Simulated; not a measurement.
# Al3Si: what a guessed cell relaxes into, part 3 of 4

Aim: relax a trial structure of Al3Si and see where it ends, then test the end with a random kick.

DFT PBE, scalar-relativistic, plane waves, PAW. The steps go on from the part before.

## (7) Kicked and relaxed without symmetry

Atoms are moved at random (σ = 0.05 Å a coordinate) and the cell is strained at random (σ = 1.5 % a component).

The input, input.yaml:

```yaml
crystal:
  lattice:
    - [-2.071194185, -2.0752420123, 0.0668387172]
    - [4.082747732, -4.0908381293, -0.0768267392]
    - [-0.2022319267, -0.0546214304, 7.6803431753]
  atoms:
    - { symbol: Al, position: [0.4944005468, 0.2555589046, 0.7685940715] }
    - { symbol: Al, position: [0.5042935655, 0.7478201237, 0.7556266148] }
    - { symbol: Al, position: [-0.0071221592, 0.0022675558, 0.5101393815] }
    - { symbol: Al, position: [-0.0093370463, 0.5025119139, 0.4893217856] }
    - { symbol: Al, position: [0.4984410919, 0.2441046623, 0.2419498515] }
    - { symbol: Al, position: [0.4869284506, 0.7383112093, 0.2416597299] }
    - { symbol: Si, position: [0.0182304202, 0.499622662, 0.0039130397] }
    - { symbol: Si, position: [0.0141651304, 0.0098029684, -0.0112044745] }
basis:
  ecutwfc: 420
kpoints:
  mp_grid: { grid: [8, 4, 4] }
hamiltonian:
  xc: pbe
scf:
  occupations: { method: gaussian, width: 0.2 }
  lower_state_search: "off"
output:
  forces: true
  stress: true
  eigenvalues: true
relax:
  adjacent_minimum: "off"
  f_tol: 0.025
  max_steps: 60
  cell: { stress_tol: 0.25 }
```

The run is started by

```
$ dft run input.yaml --threads 1 --pin off --max-ram 2560MiB --backend cpu --events-out ev --progress --plain --runs-dir out
```

Standard output:

```text
Warning: RAYON_NUM_THREADS=1 ignored (pool sized by the plan → 1); use --threads N
Engine: dft, x86_64-unknown-linux-gnu
Pseudopotentials: kind: paw
Pseudopotential: Al, paw, valence charge 3, recommended cutoff 420 eV (normal), Al.paw
Pseudopotential: Si, paw, valence charge 4, recommended cutoff 420 eV (normal), Si.paw
Functional definition: PBE
  parameter kappa = 0.804
  parameter beta = 0.06672455060314922
  exchange = pbe_x(kappa = kappa, mu = beta*pi^2/3)
  correlation = pbe_c(beta = beta)
Crystal: 8 atoms, lattice volume = 130.054 Å³
Basis set: ecut = 420 eV, 2527 PW (Γ), exchange–correlation on 40×80×108 points (8 copies of the dense FFT grid, shifted against one another)
Bands: 21, of which v1, the nominal top of the filled ones, is band 13 counted from 1 (12 counted from 0)
Symmetry: 1 space group operations
Space group: P1 (ITA 1), of the structure as read, at distance tolerance 5.1e-5 Å
k-points: 68 of 128 (time reversal used)
Non-local potential: Al, projectors of the file, l = 0: 2, l = 1: 2, l = 2: 1
Non-local potential: Si, projectors of the file, l = 0: 2, l = 1: 2, l = 2: 2
PAW form: soft (Blöchl's): semilocal exchange-correlation on the pseudo side does not see the compensation charge
PAW one-centre angular grid: Al, 110 points (default); XC on 64 Gauss nodes
PAW one-centre angular grid: Si, 110 points (default); XC on 64 Gauss nodes
Initial density: superposition of atomic densities (neutral atoms: chi_scale 0, normalization atom), corrected by the library's trained network
Initial wavefunctions: pseudopotential atomic-orbital guess
Functional: x = pbe(κ = 0.804, μ = 0.2195149727645171), c = pbe(β = 0.06672455060314922)
SCF iter   1: F=—  HF=-4495.661343 eV  |F-HF|=—  |Δ(HF+E_count)|=         —  Δρ=1.71e-3  dr2=1.34e-2  ethr=1.77e-3  ⟨swp⟩=6.7  Hψ=8371  notcnv=0
preconditioner: auto → Kerker (q_TF=auto, 2.086 Å⁻¹)  [metal: Δε(μ)=0.007 eV  Ē_g=7.165 eV  σ=0.200 eV  W_gap=0.02  n_scr=14 (ndim 8)  ℏωp=16.6 eV  f_vac=0.000  D(μ)=2.44/eV (n_scr^D=10)]
SCF iter   2: F=—  HF=-4495.660280 eV  |F-HF|=—  |Δ(HF+E_count)|=   1.06e-3  Δρ=9.49e-4  dr2=3.09e-3  ethr=5.15e-5  ⟨swp⟩=1.0  Hψ=1972  notcnv=0
SCF iter   3: F=—  HF=-4495.659819 eV  |F-HF|=—  |Δ(HF+E_count)|=   4.61e-4  Δρ=1.40e-4  dr2=4.59e-5  ethr=1.19e-5  ⟨swp⟩=2.5  Hψ=2189  notcnv=0
SCF iter   4: F=—  HF=-4495.659890 eV  |F-HF|=—  |Δ(HF+E_count)|=   7.13e-5  Δρ=2.85e-5  dr2=1.21e-6  ethr=1.76e-7  ⟨swp⟩=2.5  Hψ=2172  notcnv=0
iter 5 did not close the SCF: its close was put off for the readings that it lacked (scf_convergence_deferred on its scf_iter line)
SCF iter   5: F=-4495.659890 eV  HF=-4495.659890 eV  |F-HF|=2.40e-8  |Δ(HF+E_count)|=   1.88e-7  Δρ=4.07e-6  dr2=4.06e-8  ethr=4.64e-9  ⟨swp⟩=2.1  Hψ=2192  notcnv=0
SCF iter   6: F=-4495.659890 eV  HF=-4495.659890 eV  |F-HF|=3.31e-10  |Δ(HF+E_count)|=   5.55e-9  Δρ=5.76e-7  dr2=6.87e-10  ethr=1.56e-10  ⟨swp⟩=6.1  Hψ=5786  notcnv=0
SCF 1 converged in 6 iterations: F = -4495.659890 eV  dr2 = 6.87e-10
relax step   1: F+E_penalty+E_count = -4495.65989030 eV  Δ(F+E_penalty+E_count) = +0.000e0 eV  max|allowed force component| = 6.374e-1 eV/Å  Δτ_max = 0.0000 Å  P = -0.782 GPa  Ω = 130.054 Å³  (6 SCF iters, dr2 threshold 1.00e-7 eV, accepted)
Crystal: 8 atoms, lattice volume = 125.497 Å³
Basis set: ecut = 420 eV, 2457 PW (Γ), exchange–correlation on 40×80×108 points (8 copies of the dense FFT grid, shifted against one another)
Initial density: handed on by an earlier stage of this run
Initial wavefunctions: those handed on with the density
iter 1 solved again at ethr=6.26e-4 eV; its pass at ethr=3.10e-3 eV (dr2=1.63e-1 eV) is discarded
SCF iter   1: F=—  HF=-4495.818230 eV  |F-HF|=—  |Δ(HF+E_count)|=         —  Δρ=5.48e-3  dr2=1.76e-1  ethr=6.26e-4  ⟨swp⟩=1.0  Hψ=10625  notcnv=0
eigensolver tolerance schedule calibrated: the retry pair's looser diagonalisation under-reported the residual by θ = 0.07 (0.10/decade); ethr = c·dr2/N_el runs at the constant in force after the calibration composes with the one it found (an armed cap, an earlier calibration), c = 9.2e-2
preconditioner: auto → Kerker (q_TF=auto, 2.099 Å⁻¹)  [metal: Δε(μ)=0.060 eV  Ē_g=7.335 eV  σ=0.200 eV  W_gap=0.17  n_scr=14 (ndim 8)  ℏωp=16.9 eV  f_vac=0.000  D(μ)=1.97/eV (n_scr^D=10)]
SCF iter   2: F=—  HF=-4495.790060 eV  |F-HF|=—  |Δ(HF+E_count)|=   2.82e-2  Δρ=3.13e-3  dr2=5.24e-2  ethr=6.23e-4  ⟨swp⟩=1.0  Hψ=1428  notcnv=0
SCF iter   3: F=—  HF=-4495.777956 eV  |F-HF|=—  |Δ(HF+E_count)|=   1.21e-2  Δρ=3.44e-4  dr2=1.55e-4  ethr=1.86e-4  ⟨swp⟩=2.5  Hψ=2055  notcnv=0
SCF iter   4: F=—  HF=-4495.778208 eV  |F-HF|=—  |Δ(HF+E_count)|=   2.52e-4  Δρ=6.34e-5  dr2=4.84e-6  ethr=5.51e-7  ⟨swp⟩=2.4  Hψ=2318  notcnv=0
SCF iter   5: F=-4495.778207 eV  HF=-4495.778208 eV  |F-HF|=3.09e-8  |Δ(HF+E_count)|=   4.24e-7  Δρ=8.76e-6  dr2=1.01e-7  ethr=2.84e-9  ⟨swp⟩=7.9  Hψ=7626  notcnv=0
SCF 2 converged in 5 iterations: F = -4495.778207 eV  dr2 = 1.01e-7
relax step   2: F+E_penalty+E_count = -4495.77820748 eV  Δ(F+E_penalty+E_count) = -1.183e-1 eV  max|allowed force component| = 2.255e-1 eV/Å  Δτ_max = 0.1105 Å  P = +1.509 GPa  Ω = 125.497 Å³  energy of the carried Pulay correction = +1.543e-3 eV  (5 SCF iters, dr2 threshold 8.00e-7 eV, accepted)
Crystal: 8 atoms, lattice volume = 127.240 Å³
Basis set: ecut = 420 eV, 2475 PW (Γ), exchange–correlation on 40×80×108 points (8 copies of the dense FFT grid, shifted against one another)
iter 1 solved again at ethr=9.18e-5 eV; its pass at ethr=3.10e-3 eV (dr2=2.39e-2 eV) is discarded
SCF iter   1: F=—  HF=-4495.827103 eV  |F-HF|=—  |Δ(HF+E_count)|=         —  Δρ=2.91e-3  dr2=2.54e-2  ethr=9.18e-5  ⟨swp⟩=1.0  Hψ=9793  notcnv=0
preconditioner: auto → Kerker (q_TF=auto, 2.094 Å⁻¹)  [metal: Δε(μ)=0.008 eV  Ē_g=7.274 eV  σ=0.200 eV  W_gap=0.02  n_scr=14 (ndim 8)  ℏωp=16.8 eV  f_vac=0.000  D(μ)=1.58/eV (n_scr^D=8)]
SCF iter   2: F=—  HF=-4495.822689 eV  |F-HF|=—  |Δ(HF+E_count)|=   4.41e-3  Δρ=1.74e-3  dr2=8.49e-3  ethr=9.18e-5  ⟨swp⟩=1.0  Hψ=1428  notcnv=0
SCF iter   3: F=—  HF=-4495.820545 eV  |F-HF|=—  |Δ(HF+E_count)|=   2.14e-3  Δρ=1.44e-4  dr2=2.37e-5  ethr=3.26e-5  ⟨swp⟩=2.5  Hψ=2129  notcnv=0
SCF iter   4: F=—  HF=-4495.820955 eV  |F-HF|=—  |Δ(HF+E_count)|=   4.10e-4  Δρ=2.12e-5  dr2=4.84e-7  ethr=3.08e-9  ⟨swp⟩=8.6  Hψ=7902  notcnv=0
SCF iter   5: F=-4495.820955 eV  HF=-4495.820955 eV  |F-HF|=2.27e-9  |Δ(HF+E_count)|=   2.56e-8  Δρ=2.74e-6  dr2=9.24e-9  ethr=1.86e-9  ⟨swp⟩=2.0  Hψ=4018  notcnv=0
SCF 3 converged in 5 iterations: F = -4495.820955 eV  dr2 = 9.24e-9
relax step   3: F+E_penalty+E_count = -4495.82095505 eV  Δ(F+E_penalty+E_count) = -4.275e-2 eV  max|allowed force component| = 1.468e-2 eV/Å  Δτ_max = 0.0630 Å  P = +0.158 GPa  Ω = 127.240 Å³  energy of the carried Pulay correction = +9.466e-4 eV  (5 SCF iters, dr2 threshold 8.00e-7 eV, accepted)
Crystal: 8 atoms, lattice volume = 127.912 Å³
Basis set: ecut = 420 eV, 2485 PW (Γ), exchange–correlation on 40×80×108 points (8 copies of the dense FFT grid, shifted against one another)
iter 1 solved again at ethr=1.12e-6 eV; its pass at ethr=3.10e-3 eV (dr2=2.92e-4 eV) is discarded
SCF iter   1: F=—  HF=-4495.819091 eV  |F-HF|=—  |Δ(HF+E_count)|=         —  Δρ=3.52e-4  dr2=3.25e-4  ethr=1.12e-6  ⟨swp⟩=2.6  Hψ=8986  notcnv=0
preconditioner: auto → Kerker (q_TF=auto, 2.092 Å⁻¹)  [metal: Δε(μ)=0.050 eV  Ē_g=7.254 eV  σ=0.200 eV  W_gap=0.14  n_scr=14 (ndim 8)  ℏωp=16.7 eV  f_vac=0.000  D(μ)=1.63/eV (n_scr^D=8)]
SCF iter   2: F=—  HF=-4495.819449 eV  |F-HF|=—  |Δ(HF+E_count)|=   3.58e-4  Δρ=2.14e-4  dr2=1.07e-4  ethr=1.12e-6  ⟨swp⟩=1.0  Hψ=1428  notcnv=0
SCF iter   3: F=-4495.819423 eV  HF=-4495.819423 eV  |F-HF|=3.05e-7  |Δ(HF+E_count)|=   2.61e-5  Δρ=2.04e-5  dr2=6.02e-7  ethr=2.90e-9  ⟨swp⟩=6.2  Hψ=7906  notcnv=0
SCF 4 converged in 3 iterations: F = -4495.819423 eV  dr2 = 6.02e-7
relax step   4: F+E_penalty+E_count = -4495.81942275 eV  Δ(F+E_penalty+E_count) = +1.532e-3 eV  max|allowed force component| = 5.108e-2 eV/Å  Δτ_max = 0.0060 Å  P = -0.290 GPa  Ω = 127.912 Å³  energy of the carried Pulay correction = +7.186e-4 eV  (3 SCF iters, dr2 threshold 7.54e-7 eV, rejected (line search))
Crystal: 8 atoms, lattice volume = 127.506 Å³
Basis set: ecut = 420 eV, 2479 PW (Γ), exchange–correlation on 40×80×108 points (8 copies of the dense FFT grid, shifted against one another)
iter 1 solved again at ethr=1.09e-7 eV; its pass at ethr=3.10e-3 eV (dr2=2.82e-5 eV) is discarded
SCF iter   1: F=—  HF=-4495.821305 eV  |F-HF|=—  |Δ(HF+E_count)|=         —  Δρ=1.76e-4  dr2=3.28e-5  ethr=1.09e-7  ⟨swp⟩=2.5  Hψ=8855  notcnv=0
preconditioner: auto → Kerker (q_TF=auto, 2.093 Å⁻¹)  [metal: Δε(μ)=0.024 eV  Ē_g=7.266 eV  σ=0.200 eV  W_gap=0.07  n_scr=14 (ndim 8)  ℏωp=16.8 eV  f_vac=0.000  D(μ)=1.56/eV (n_scr^D=8)]
SCF iter   2: F=—  HF=-4495.821712 eV  |F-HF|=—  |Δ(HF+E_count)|=   4.07e-4  Δρ=1.09e-4  dr2=1.27e-5  ethr=1.09e-7  ⟨swp⟩=1.0  Hψ=1428  notcnv=0
SCF iter   3: F=—  HF=-4495.821708 eV  |F-HF|=—  |Δ(HF+E_count)|=   4.74e-6  Δρ=9.13e-6  dr2=9.10e-8  ethr=4.90e-8  ⟨swp⟩=1.1  Hψ=1498  notcnv=0
SCF iter   4: F=—  HF=-4495.821706 eV  |F-HF|=—  |Δ(HF+E_count)|=   1.66e-6  Δρ=1.30e-6  dr2=2.17e-9  ethr=3.50e-10  ⟨swp⟩=2.1  Hψ=2281  notcnv=0
SCF iter   5: F=-4495.821706 eV  HF=-4495.821706 eV  |F-HF|=9.09e-12  |Δ(HF+E_count)|=  3.88e-10  Δρ=2.96e-7  dr2=7.93e-11  ethr=7.69e-12  ⟨swp⟩=7.0  Hψ=4937  notcnv=0
SCF 5 converged in 5 iterations: F = -4495.821706 eV  dr2 = 7.93e-11
relax step   5: F+E_penalty+E_count = -4495.82170590 eV  Δ(F+E_penalty+E_count) = -7.508e-4 eV  max|allowed force component| = 4.880e-3 eV/Å  Δτ_max = 0.0026 Å  P = -0.023 GPa  Ω = 127.506 Å³  energy of the carried Pulay correction = +8.564e-4 eV  (5 SCF iters, accepted)
Initial wavefunctions: pseudopotential atomic-orbital guess (no wavefunctions were taken with the density)
iter 1 solved again at ethr=2.58e-7 eV; its pass at ethr=3.10e-3 eV (dr2=6.71e-5 eV) is discarded
SCF iter   1: F=—  HF=-4495.821014 eV  |F-HF|=—  |Δ(HF+E_count)|=         —  Δρ=3.25e-5  dr2=1.16e-7  ethr=2.58e-7  ⟨swp⟩=3.1  Hψ=11747  notcnv=0
preconditioner: auto → Kerker (q_TF=auto, 2.093 Å⁻¹)  [metal: Δε(μ)=0.025 eV  Ē_g=7.266 eV  σ=0.200 eV  W_gap=0.07  n_scr=14 (ndim 8)  ℏωp=16.8 eV  f_vac=0.000  D(μ)=1.56/eV (n_scr^D=8)]
SCF iter   2: F=—  HF=-4495.821429 eV  |F-HF|=—  |Δ(HF+E_count)|=   4.16e-4  Δρ=1.69e-5  dr2=3.16e-8  ethr=4.47e-10  ⟨swp⟩=2.0  Hψ=2379  notcnv=0
SCF iter   3: F=-4495.821430 eV  HF=-4495.821430 eV  |F-HF|=1.72e-9  |Δ(HF+E_count)|=   3.78e-7  Δρ=1.43e-6  dr2=8.48e-10  ethr=7.69e-12  ⟨swp⟩=4.6  Hψ=6308  notcnv=0
SCF 6 converged in 3 iterations: F = -4495.821430 eV  dr2 = 8.48e-10
relax step   6: F+E_penalty+E_count = -4495.82142975 eV  Δ(F+E_penalty+E_count) = +2.761e-4 eV  max|allowed force component| = 4.877e-3 eV/Å  Δτ_max = 0.0000 Å  P = -0.023 GPa  Ω = 127.506 Å³  stress off target by 8.81e-2 GPa  SCF on the basis re-selected at this cell (its energy is not comparable with the rows above)  (3 SCF iters)
basis re-selected at this cell: Δ(F+E_penalty+E_count) = +2.761e-4 eV, ΔP = +0.000 GPa vs the last step (what re-selecting the basis moved, of the pressure what is left beyond the Pulay correction that the steps carried, after the strain that the cell walked since its last selection, with what the two solves' SCF thresholds leave and, on support functions, any second-order correction that the steps lacked; it is no measure of the basis error at this ecutwfc). This SCF's stress stands 8.81e-2 GPa from its target on what of the cell is left free (relax.cell.stress_tol is 2.50e-1 GPa) and its largest allowed force component is 4.88e-3 eV/Å (relax.f_tol is 2.50e-2 eV/Å): within both
SCF converged after 3 iterations
Free energy (F): -4495.821430 eV
Harris-Foulkes:  -4495.821430 eV  (|F-HF|=1.72e-9)
Internal energy: -4495.790221 eV  (E = F + TS)
E sigma→0 (E₀):  -4495.805825 eV
Entropy (-TS):   -0.031209 eV (-3.901 meV/atom)
Fermi energy:    8.622451 eV
--- Per-component energies (eV) ---
  E_band       = 98.592646
  E_kinetic    = 218.457005
  E_local      = 33.241983  (includes V_loc(G=0)·N_el)
  E_nonlocal   = 112.713480
  E_hartree    = 14.695868
  E_xc         = -350.520938
  E_vxc        = -269.512167  (∫ρ·V_xc dr)
  E_paw        = -3828.261640  (= ΣΔE_a)
  E_vpaw       = -25.699507  (= ΣTr[D̂ρ^β])
  E_aug_tail   = 0.000001  (compensation charges beyond the density's cutoff)
  E_ewald      = -696.115980
  E_smearing   = -0.031209  (= −TS)
  E_closure    = 0.000000  (closes the sum)
  Σ components = -4495.821430   (vs F -4495.821430, Δ=0.00e0)
--- Forces (eV/Å), atoms counted from 1 ---
  atom   1  Al    -0.00071125    -0.00162235    -0.00145721
  atom   2  Al    -0.00001396    -0.00137371     0.00042304
  atom   3  Al    -0.00028039    -0.00055854    -0.00135298
  atom   4  Al    -0.00065898    -0.00011630     0.00212119
  atom   5  Al    -0.00035881    -0.00141542    -0.00053367
  atom   6  Al     0.00035011    -0.00345090    -0.00060452
  atom   7  Si     0.00191056     0.00366116    -0.00158317
  atom   8  Si    -0.00023711     0.00487682     0.00298729
  max |Σ_I F_I| component: 7.70e-7 eV/Å
--- Stress (GPa, compression-positive) ---
       -0.085489       0.010794       0.010224
        0.010794       0.040389      -0.004311
        0.010224      -0.004311      -0.023486
  P = ⅓ Tr σ = -0.0229 GPa (-0.229 kbar)
--- Band table (eV; the first three rows and the last of 68) ---
  k-point 0: bands = ["-3.7818", "-0.8867", "-0.4610", "-0.0028", "1.0557", "3.3283", "3.4781", "3.4971", "4.1683", "5.8467", "7.5083", "9.4838", "10.3138", "11.5440", "11.9097", "11.9361", "11.9427", "13.0045", "14.7155", "14.9030", "14.9092"]
  k-point 1: bands = ["-3.7073", "-1.6588", "0.0434", "0.6923", "1.1581", "2.5216", "2.7849", "4.2631", "4.6771", "5.2254", "8.0878", "8.7486", "9.3670", "11.9679", "11.9746", "13.1342", "13.1922", "13.7311", "14.3767", "14.3828", "14.5946"]
  k-point 2: bands = ["-3.6161", "-2.0444", "0.0951", "1.3022", "2.1880", "2.3258", "2.3548", "2.3647", "6.2131", "6.3149", "6.7236", "6.9850", "11.9933", "12.0026", "12.0092", "12.2322", "13.3511", "14.0695", "14.1062", "14.1123", "14.7458"]
  k-point 67: bands = ["1.1485", "1.1522", "2.3231", "2.3250", "3.2406", "3.2412", "3.4077", "3.4082", "7.2233", "7.2247", "7.3233", "7.3243", "7.7380", "7.7385", "7.9844", "7.9858", "9.3705", "9.3747", "11.0136", "11.0140", "11.7057"]
--- Relaxed structure (5 steps of the walk, 4 accepted, 1 SCFs on fresh bases) ---
  F+E_penalty+E_count = -4495.82142975 eV   max|allowed force component| = 4.877e-3 eV/Å   (the final SCF, on the basis selected at the relaxed cell)
  cell:  # Å, volume = 127.5058 Å³
    - [-2.0486149011937203, -2.047328808423197, -0.0010601759074499173]
    - [4.097651220313918, -4.095125143883618, 0.0007480161334836172]
    - [-0.004314870502167528, -0.0005373480260571148, 7.599319842459824]
  atoms:
    - { symbol: Al, position: [0.4997428605927696, 0.250052302711689, 0.7571729574588124] }
    - { symbol: Al, position: [0.49986972351604836, 0.7498636543615604, 0.7572217105516793] }
    - { symbol: Al, position: [-0.00024665474659376783, -9.896970032855469e-5, 0.500081960500098] }
    - { symbol: Al, position: [-0.00026795582006969233, 0.4999791647126273, 0.4999105670743924] }
    - { symbol: Al, position: [0.49983122687253384, 0.2498021997049454, 0.2428662855323689] }
    - { symbol: Al, position: [0.49966609359962844, 0.7499439483677957, 0.2427674106549986] }
    - { symbol: Si, position: [0.0007936514151580019, 0.5001407475190057, 0.00013188449915817383] }
    - { symbol: Si, position: [0.0006110544705253385, 0.0003169523227050134, -0.00015277627150813363] }
```

Run time: 3.1 min. Hardware: 1 thread of Intel Xeon at 2.50GHz (Skylake/Cascade Lake), shared host; peak memory 0.47 GiB.

Step by step:

| step | energy from step 1 (eV/cell) | largest force component (eV/Å) | pressure (GPa) | volume (Å³) |
| --- | --- | --- | --- | --- |
| 1 | 0.0000 | 0.6374 | -0.78 | 130.05 |
| 2 | -0.1183 | 0.2255 | 1.51 | 125.50 |
| 3 | -0.1611 | 0.0147 | 0.16 | 127.24 |
| 4 | -0.1595 | 0.0511 | -0.29 | 127.91 |
| 5 | -0.1618 | 0.0049 | -0.02 | 127.51 |
| 6 | -0.1615 | 0.0049 | -0.02 | 127.51 |

Step 1 is the start. Step 6 repeats the geometry before it on a plane-wave basis chosen anew for that cell, so its energy need not be comparable with the rows above. Step 4 was tried and not accepted.

|  | before | after | change |
| --- | --- | --- | --- |
| a (Å) | 2.933 | 2.896 | -1.2 % |
| b (Å) | 5.780 | 5.793 | +0.2 % |
| c (Å) | 7.683 | 7.599 | -1.1 % |
| α (°) | 91.54 | 90.01 | -1.7 % |
| β (°) | 87.34 | 90.00 | +3.0 % |
| γ (°) | 89.90 | 90.04 | +0.1 % |
| volume (Å³/atom) | 16.26 | 15.94 | -2.0 % |
| shortest distance (Å) | 2.604 | 2.753 | +5.7 % |
| space group (0.01 Å) | P1 | P4/mmm | changed |

Change from the reference: -7.7 meV/atom, +0.3 % in volume. At a tolerance of 0.1 Å, which suits this loose relaxation, its space group is P4/mmm. The end is relaxed again on a finer mesh, to see whether the gain is real. In a metal a coarse mesh leaves noise of tens of meV/atom between unlike cells.

## (8) The kicked end on a coarse mesh

The end of the kicked run is made exact in the group found at a tolerance of 0.05 Å and reduced to its primitive cell.

The input, input.yaml:

```yaml
crystal:
  lattice:
    - [2.8964269665, 0.0, 0.0]
    - [0.0, 2.8964269665, 0.0]
    - [0.0, 0.0, 7.5993210864]
  atoms:
    - { symbol: Al, position: [0.0, 0.0, 0.757197334] }
    - { symbol: Al, position: [0.5, 0.5, 0.5] }
    - { symbol: Al, position: [0.0, 0.0, 0.242802666] }
    - { symbol: Si, position: [0.5, 0.5, 0.0] }
basis:
  ecutwfc: 420
kpoints:
  mp_grid: { grid: [6, 6, 2] }
hamiltonian:
  xc: pbe
scf:
  occupations: { method: gaussian, width: 0.1 }
  lower_state_search: "off"
output:
  forces: true
  stress: true
  eigenvalues: true
```

The run is started by

```
$ dft run input.yaml --threads 1 --pin off --max-ram 2560MiB --backend cpu --events-out ev --progress --plain --runs-dir out
```

Standard output (excerpt; [...] marks lines left out):

```text
[...]
SCF converged after 7 iterations
Free energy (F): -2247.889311 eV
[...]
E sigma→0 (E₀):  -2247.884626 eV
Entropy (-TS):   -0.009371 eV (-2.343 meV/atom)
Fermi energy:    8.423001 eV
[...]
--- Forces (eV/Å), atoms counted from 1 ---
  atom   1  Al     0.00000000     0.00000000     0.06410996
  atom   2  Al     0.00000000    -0.00000000     0.00000000
  atom   3  Al     0.00000000     0.00000000    -0.06410996
  atom   4  Si    -0.00000000     0.00000000     0.00000000
[...]
--- Stress (GPa, compression-positive) ---
       -2.797336       0.000000       0.000000
        0.000000      -2.797336       0.000000
        0.000000       0.000000       3.827917
  P = ⅓ Tr σ = -0.5889 GPa (-5.889 kbar)
--- Band table (eV; the first three rows and the last of 20) ---
  k-point 0: bands = ["-3.7610", "-0.8951", "-0.4541", "5.8511", "7.5116", "11.9668", "11.9668", "13.0210", "14.8966", "14.8966", "15.4731", "15.4731", "15.5173", "15.5188", "15.8084"]
[...]
```

It took 3.1 s on 1 thread of Intel Xeon at 2.50GHz (Skylake/Cascade Lake), shared host; peak memory 0.32 GiB.

Read-out: pressure -0.6 GPa, largest force 0.06 eV/Å, gap on this mesh none (metal). The relaxation goes to the converged mesh at once.

[end of part 3 of 4]
